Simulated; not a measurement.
# CH₃F₃Ge: one molecule under many settings

How do the results and run time of CH₃F₃Ge respond when the settings are drawn wide?

Computed with an electronic-structure code, Gaussian basis. Level: the settings change from run to run.

### Step 1. The molecule

The structure was relaxed beforehand with PBE0-D4 in a triple-zeta def2 set.

8 atoms, charge 0, spin multiplicity 1.

Atoms are counted from 1 here; the program's logs count them from 0.

Bond lengths: C1–Ge2 1.911 Å, C1–H6 1.089 Å, C1–H7 1.089 Å, C1–H8 1.089 Å, Ge2–F3 1.714 Å, Ge2–F4 1.714 Å, Ge2–F5 1.714 Å. Angles: Ge2–C1–H6 109.2°, Ge2–C1–H7 109.2°, Ge2–C1–H8 109.2°, H6–C1–H7 109.7°, H6–C1–H8 109.7°, H7–C1–H8 109.7°, C1–Ge2–F3 113.3°, C1–Ge2–F4 113.3°, C1–Ge2–F5 113.2°, F3–Ge2–F4 105.4°, F3–Ge2–F5 105.4°, F4–Ge2–F5 105.4°.

As a file:

```xyz
8
CH3F3Ge
C    -0.8801   -0.2122    0.5567
Ge    0.7052    0.1523   -0.4456
F     2.1029   -0.5985    0.2020
F     0.6147   -0.3789   -2.0723
F     1.0825    1.8217   -0.5313
H    -1.0614   -1.2864    0.5634
H    -0.7489    0.1448    1.5776
H    -1.7228    0.3000    0.0937
```

### Step 2. B2GP-PLYP/aug-cc-pVTZ

Options: high accuracy, the search for lower states set to full.

Contents of in.yaml:

```yaml
crystal:
  periodic: [false, false, false]
  atoms:
    - {symbol: C, position_ang: [-0.880138, -0.212181, 0.556726]}
    - {symbol: Ge, position_ang: [0.705247, 0.152299, -0.445604]}
    - {symbol: F, position_ang: [2.102889, -0.598506, 0.202041]}
    - {symbol: F, position_ang: [0.614734, -0.378913, -2.072310]}
    - {symbol: F, position_ang: [1.082471, 1.821715, -0.531317]}
    - {symbol: H, position_ang: [-1.061361, -1.286407, 0.563375]}
    - {symbol: H, position_ang: [-0.748909, 0.144819, 1.577608]}
    - {symbol: H, position_ang: [-1.722836, 0.299974, 0.093681]}
basis:
  gaussian: {orbitals: aug-cc-pVTZ}
hamiltonian: {xc: {name: B2GP-PLYP}}
accuracy: high
scf: {lower_state_search: full}
```

On the command line:

```sh
$ dft run in.yaml --threads 4 --pin off --events-out ev --progress --plain --max-ram 10444MiB
```

What it wrote:

```text
Functional definition: B2GP-PLYP
  name "B2GP-PLYP"
  cite "Karton, Tarnopolsky, Lamère, Schatz & Martin, J. Phys. Chem. A 112, 12868 (2008) doi:10.1021/jp801805p"
  cite "Becke, Phys. Rev. A 38, 3098 (1988) doi:10.1103/PhysRevA.38.3098"
  cite "Lee, Yang & Parr, Phys. Rev. B 37, 785 (1988) doi:10.1103/PhysRevB.37.785"
  parameter a = 0.65
  parameter c = 0.36
  exchange = (1 - a)*b88_x + a*exact_x
  correlation = (1 - c)*lyp_c + c*(mp2_os + mp2_ss)
4758 factors; integrals over basis functions are off by at most 4.4e-9 eV
mean field evaluation 1: about -65724.5782 eV, gradient 5.9e1 eV
mean field evaluation 2: about -65724.6462 eV, gradient 5.9e1 eV
mean field evaluation 4: about -65730.0703 eV, gradient 4.5e0 eV
mean field evaluation 8: about -65730.1129 eV, gradient 5.9e-2 eV
mean field evaluation 16: about -65730.1129 eV, gradient 2.0e-5 eV
mean field -65730.11292710 eV, -2415.5370966001 hartree, gradient 3.9e-8 eV, S^2 0.000000; 0 other end points of the search recorded, 0 dependent functions left out
13 core orbitals not correlated: weight in the atoms' cores, before any rotation towards them, 1.000 or more for the frozen orbitals, at most 0.000 for the correlated occupied ones
reference -65730.11294970 eV, -2415.5370974307 hartree; 21, 21 occupied and 278, 278 virtual orbitals, 4758 factors
second order -36.00034674 eV of doubles, -0.00000000 eV of singles
Total energy: -65743.07307452 eV, -2416.0133732333 hartree
```

Wall time 29 s (4 threads of AMD EPYC 7B13, shared host); peak memory 3.1 GiB.

### Step 3. MP2/aug-pcseg-2

Set apart from the defaults: density fitting with def2-universal-jkfit, a grid of angular degree 11, finite nuclei.

in.yaml, as its differences from that of step 2:

```diff
@@ -12,5 +12,5 @@
 basis:
-  gaussian: {orbitals: aug-cc-pVTZ}
-hamiltonian: {xc: {name: B2GP-PLYP}}
-accuracy: high
-scf: {lower_state_search: full}
+  gaussian: {orbitals: aug-pcseg-2, fitting: {mean_field: def2-universal-jkfit}, final_grid: {core_spheres: 5, valence_spheres: 4, degree: 11}, nuclear_model: gaussian}
+hamiltonian: {xc: {name: HF}}
+correlation: {method: mp2}
+output: {forces: true}
```

The command is unchanged.

What it wrote:

```text
Functional definition: HF
  name "HF"
  cite "Fock, Z. Phys. 61, 126 (1930) doi:10.1007/BF01340294"
  parent pbe
  exchange = exact_x
  correlation = 0
626 factors; integrals over basis functions are off by at most 1.1e0 eV
mean field evaluation 1: about -65673.0201 eV, gradient 4.8e1 eV
mean field evaluation 2: about -65675.7322 eV, gradient 3.1e1 eV
mean field evaluation 4: about -65676.9529 eV, gradient 9.4e-1 eV
mean field -65676.95491704 eV, -2413.5835757624 hartree, gradient 2.2e-6 eV, S^2 0.000000; 0 other end points of the search recorded, 0 dependent functions left out
13 core orbitals not correlated: weight in the atoms' cores, before any rotation towards them, 1.000 or more for the frozen orbitals, at most 0.000 for the correlated occupied ones
reference -65676.95491704 eV, -2413.5835757624 hartree; 21, 21 occupied and 278, 278 virtual orbitals, 626 factors
second order -30.25278297 eV of doubles, -0.00000000 eV of singles
the calculation of the forces begins
mean field evaluation 8: about -65676.9549 eV, gradient 2.2e-6 eV
Total energy: -65707.20770001 eV, -2414.6953450304 hartree
Atom 0 at    -0.880138    -0.212181     0.556726 Å, force     0.079661     0.018476    -0.050131 eV/Å
Atom 1 at     0.705247     0.152299    -0.445604 Å, force    -0.095960    -0.021986     0.060714 eV/Å
Atom 2 at     2.102889    -0.598506     0.202041 Å, force    -0.117090     0.063481    -0.054945 eV/Å
Atom 3 at     0.614734    -0.378913    -2.072310 Å, force     0.007962     0.045179     0.136641 eV/Å
Atom 4 at     1.082471     1.821715    -0.531317 Å, force    -0.030799    -0.140844     0.006860 eV/Å
Atom 5 at    -1.061361    -1.286407     0.563375 Å, force     0.034615     0.165078    -0.005236 eV/Å
Atom 6 at    -0.748909     0.144819     1.577608 Å, force    -0.013340    -0.052650    -0.159913 eV/Å
Atom 7 at    -1.722836     0.299974     0.093681 Å, force     0.134951    -0.076733     0.066010 eV/Å
Dipole moment:    -0.624686    -0.143660     0.394909 e Å
```

It took 6 s on 4 threads of AMD EPYC 7B13, shared host; peak memory 0.73 GiB.

Largest force 0.169 eV/Å, dipole 3.62 D.

### Step 4. PBE-QIDH/def2-SVPD

Set apart from the defaults: high accuracy.

in.yaml, as its differences from that of step 3:

```diff
@@ -12,5 +12,5 @@
 basis:
-  gaussian: {orbitals: aug-pcseg-2, fitting: {mean_field: def2-universal-jkfit}, final_grid: {core_spheres: 5, valence_spheres: 4, degree: 11}, nuclear_model: gaussian}
-hamiltonian: {xc: {name: HF}}
-correlation: {method: mp2}
+  gaussian: {orbitals: def2-SVPD}
+hamiltonian: {xc: {name: PBE-QIDH}}
+accuracy: high
 output: {forces: true}
```

Same command.

What it wrote:

```text
Functional definition: PBE-QIDH
  name "PBE-QIDH"
  cite "Brémond, Sancho-García, Pérez-Jiménez & Adamo, J. Chem. Phys. 141, 031101 (2014) doi:10.1063/1.4890314"
  cite "Perdew, Burke & Ernzerhof, Phys. Rev. Lett. 77, 3865 (1996) doi:10.1103/PhysRevLett.77.3865"
  parameter a = 3^(-1/3)
  parameter c = 1/3
  exchange = (1 - a)*pbe_x + a*exact_x
  correlation = (1 - c)*pbe_c + c*(mp2_os + mp2_ss)
2980 factors; integrals over basis functions are off by at most 4.4e-9 eV
mean field evaluation 1: about -65702.3664 eV, gradient 5.1e1 eV
mean field evaluation 2: about -65702.4017 eV, gradient 5.1e1 eV
mean field evaluation 4: about -65706.6769 eV, gradient 3.4e0 eV
mean field evaluation 8: about -65706.7056 eV, gradient 7.0e-2 eV
mean field evaluation 16: about -65706.7056 eV, gradient 1.0e-5 eV
mean field -65706.70556861 eV, -2414.6768920418 hartree, gradient 6.0e-8 eV, S^2 0.000000; 0 other end points of the search recorded, 0 dependent functions left out
13 core orbitals not correlated: weight in the atoms' cores, before any rotation towards them, 1.000 or more for the frozen orbitals, at most 0.000 for the correlated occupied ones
reference -65706.70556997 eV, -2414.6768920919 hartree; 21, 21 occupied and 117, 117 virtual orbitals, 2980 factors
second order -29.64745459 eV of doubles, -0.00000000 eV of singles
the calculation of the forces begins
Total energy: -65716.58805484 eV, -2415.0400667121 hartree
Atom 0 at    -0.880138    -0.212181     0.556726 Å, force     0.286548     0.065996    -0.180942 eV/Å
Atom 1 at     0.705247     0.152299    -0.445604 Å, force    -0.358473    -0.082359     0.226660 eV/Å
Atom 2 at     2.102889    -0.598506     0.202041 Å, force     0.125605    -0.057411     0.043975 eV/Å
Atom 3 at     0.614734    -0.378913    -2.072310 Å, force     0.005427    -0.039544    -0.139259 eV/Å
Atom 4 at     1.082471     1.821715    -0.531317 Å, force     0.043720     0.137147    -0.015092 eV/Å
Atom 5 at    -1.061361    -1.286407     0.563375 Å, force    -0.019745    -0.131557    -0.000588 eV/Å
Atom 6 at    -0.748909     0.144819     1.577608 Å, force     0.018311     0.044537     0.123807 eV/Å
Atom 7 at    -1.722836     0.299974     0.093681 Å, force    -0.101393     0.063192    -0.058562 eV/Å
Dipole moment:    -0.654768    -0.150576     0.413927 e Å
```

It took 18 s on 4 threads of AMD EPYC 7B13, shared host; peak memory 0.81 GiB.

Largest force 0.432 eV/Å, dipole 3.79 D.

### Step 5. wB97M-V/6-31G*

Set apart from the defaults: unrestricted orbitals.

in.yaml, as its differences from that of step 4:

```diff
@@ -12,5 +12,5 @@
 basis:
-  gaussian: {orbitals: def2-SVPD}
-hamiltonian: {xc: {name: PBE-QIDH}}
-accuracy: high
+  gaussian: {orbitals: "6-31G*"}
+magnetization: {spin_polarized: true, initial_magnetization: 0}
+hamiltonian: {xc: {name: wB97M-V}}
 output: {forces: true}
```

Launched as before.

What it wrote:

```text
Functional definition: wB97M-V
  name "wB97M-V"
  cite "Mardirossian & Head-Gordon, J. Chem. Phys. 144, 214110 (2016) doi:10.1063/1.4952647"
  cite "Becke, J. Chem. Phys. 107, 8554 (1997) doi:10.1063/1.475007"
  cite "Vydrov & Van Voorhis, J. Chem. Phys. 133, 244103 (2010) doi:10.1063/1.3521275"
  # Of w^i u^j: cxij and so on, Table III.
  parameter omega = 0.3/bohr
  parameter cx = 0.15
  parameter cx01 = 1.007
  parameter cx10 = 0.259
  parameter css00 = 0.443
  parameter css04 = -1.437
  parameter css10 = -4.535
  parameter css20 = -3.390
  parameter css43 = 4.278
  parameter cos00 = 1.000
  parameter cos10 = 1.358
  parameter cos20 = 2.924
  parameter cos21 = -8.812
  parameter cos60 = -1.390
  parameter cos61 = 9.142
  parameter b = 6.0
  parameter c = 0.01
  gx(w, u) = 1 - cx + cx01*u + cx10*w
  gss(w, u) = css00 + css04*u^4 + css10*w + css20*w^2 + css43*w^4*u^3
  gos(w, u) = cos00 + cos10*w + (cos20 + cos21*u)*w^2 + (cos60 + cos61*u)*w^6
  exchange = spin_sum(e_x_unif_sr(omega)*gx(b97_w, b97_u_x)) + cx*exact_x_sr(omega) + exact_x_lr(omega)
  correlation = spin_sum(e_c_pw_mod_same_spin*gss(b97_w, b97_u_same))
      + integral(e_c_pw_mod_opposite_spin*gos(b97_w_opposite, b97_u_opposite)) + vv10(b, c)
923 factors; integrals over basis functions are off by at most 6.3e-4 eV
207 factors; integrals over basis functions are off by at most 2.7e-6 eV
mean field evaluation 1: about -65740.0738 eV, gradient 3.7e1 eV
mean field evaluation 2: about -65740.2494 eV, gradient 4.1e1 eV
mean field evaluation 4: about -65744.6411 eV, gradient 8.0e-1 eV
mean field evaluation 8: about -65744.6975 eV, gradient 2.3e-2 eV
mean field evaluation 16: about -65744.6975 eV, gradient 7.5e-5 eV
mean field -65744.69748350 eV, -2416.0730691623 hartree, gradient 7.5e-5 eV, S^2 0.000000; 0 other end points of the search recorded, 0 dependent functions left out
the calculation of the forces begins
reference -65744.69753287 eV, -2416.0730709765 hartree; 34, 34 occupied and 67, 67 virtual orbitals, 923 factors
Total energy: -65744.69753287 eV, -2416.0730709765 hartree
Atom 0 at    -0.880138    -0.212181     0.556726 Å, force     0.070469     0.016276    -0.044216 eV/Å
Atom 1 at     0.705247     0.152299    -0.445604 Å, force    -0.051535    -0.012080     0.033121 eV/Å
Atom 2 at     2.102889    -0.598506     0.202041 Å, force     0.077804    -0.048234     0.045547 eV/Å
Atom 3 at     0.614734    -0.378913    -2.072310 Å, force    -0.014575    -0.034729    -0.095437 eV/Å
Atom 4 at     1.082471     1.821715    -0.531317 Å, force     0.014967     0.101179     0.000102 eV/Å
Atom 5 at    -1.061361    -1.286407     0.563375 Å, force    -0.024118    -0.077274     0.007752 eV/Å
Atom 6 at    -0.748909     0.144819     1.577608 Å, force    -0.002686     0.022140     0.078056 eV/Å
Atom 7 at    -1.722836     0.299974     0.093681 Å, force    -0.070326     0.032721    -0.024926 eV/Å
Dipole moment:    -0.610926    -0.140493     0.386215 e Å
```

Wall time 6.5 s (4 threads of AMD EPYC 7B13, shared host); peak memory 0.52 GiB.

Largest force 0.103 eV/Å, dipole 3.54 D, ⟨S²⟩ 0.000.

### Step 6. r2SCAN50/cc-pVDZ

in.yaml, as its differences from that of step 5:

```diff
@@ -12,5 +12,4 @@
 basis:
-  gaussian: {orbitals: "6-31G*"}
-magnetization: {spin_polarized: true, initial_magnetization: 0}
-hamiltonian: {xc: {name: wB97M-V}}
+  gaussian: {orbitals: cc-pVDZ}
+hamiltonian: {xc: {name: r2SCAN50}}
 output: {forces: true}
```

Same command.

What it wrote:

```text
Functional definition: r2SCAN50
  name "r2SCAN50"
  cite "Bursch, Neugebauer, Ehlert & Grimme, J. Chem. Phys. 156, 134105 (2022) doi:10.1063/5.0086040"
  cite "Furness, Kaplan, Ning, Perdew & Sun, J. Phys. Chem. Lett. 11, 8208 (2020) doi:10.1021/acs.jpclett.0c02405"
  cite "Furness, Kaplan, Ning, Perdew & Sun, J. Phys. Chem. Lett. 11, 9248 (2020) doi:10.1021/acs.jpclett.0c03077"
  parent r2scan
  parameter a = 0.5
  parameter k0 = 0.174
  parameter k1 = 0.065
  parameter a1 = 4.9479
  exchange = (1 - a)*r2scan_x(k0 = k0, k1 = k1, a1 = a1) + a*exact_x
  correlation = r2scan_c
978 factors; integrals over basis functions are off by at most 9.7e-4 eV
mean field evaluation 1: about -65745.5818 eV, gradient 5.1e1 eV
mean field evaluation 2: about -65746.2038 eV, gradient 5.0e1 eV
mean field evaluation 4: about -65750.0102 eV, gradient 1.0e0 eV
mean field evaluation 8: about -65750.1603 eV, gradient 2.0e-2 eV
mean field evaluation 16: about -65750.1603 eV, gradient 8.5e-5 eV
mean field -65750.16033289 eV, -2416.2738251745 hartree, gradient 8.5e-5 eV, S^2 0.000000; 0 other end points of the search recorded, 0 dependent functions left out
the calculation of the forces begins
reference -65750.16033809 eV, -2416.2738253654 hartree; 34, 34 occupied and 64, 64 virtual orbitals, 978 factors
Total energy: -65750.16033809 eV, -2416.2738253654 hartree
Atom 0 at    -0.880138    -0.212181     0.556726 Å, force     0.298352     0.068737    -0.188401 eV/Å
Atom 1 at     0.705247     0.152299    -0.445604 Å, force    -0.342035    -0.078608     0.216423 eV/Å
Atom 2 at     2.102889    -0.598506     0.202041 Å, force    -0.014527     0.018427    -0.021567 eV/Å
Atom 3 at     0.614734    -0.378913    -2.072310 Å, force     0.015153     0.013955     0.024068 eV/Å
Atom 4 at     1.082471     1.821715    -0.531317 Å, force     0.006274    -0.030759    -0.006917 eV/Å
Atom 5 at    -1.061361    -1.286407     0.563375 Å, force     0.012506     0.001843    -0.007995 eV/Å
Atom 6 at    -0.748909     0.144819     1.577608 Å, force     0.012581     0.003203    -0.007139 eV/Å
Atom 7 at    -1.722836     0.299974     0.093681 Å, force     0.011696     0.003200    -0.008472 eV/Å
Dipole moment:    -0.676065    -0.155473     0.427394 e Å
```

It took 2.4 s on 4 threads of AMD EPYC 7B13, shared host.

Largest force 0.412 eV/Å, dipole 3.91 D.

(Part 1 of 2 ends here.)
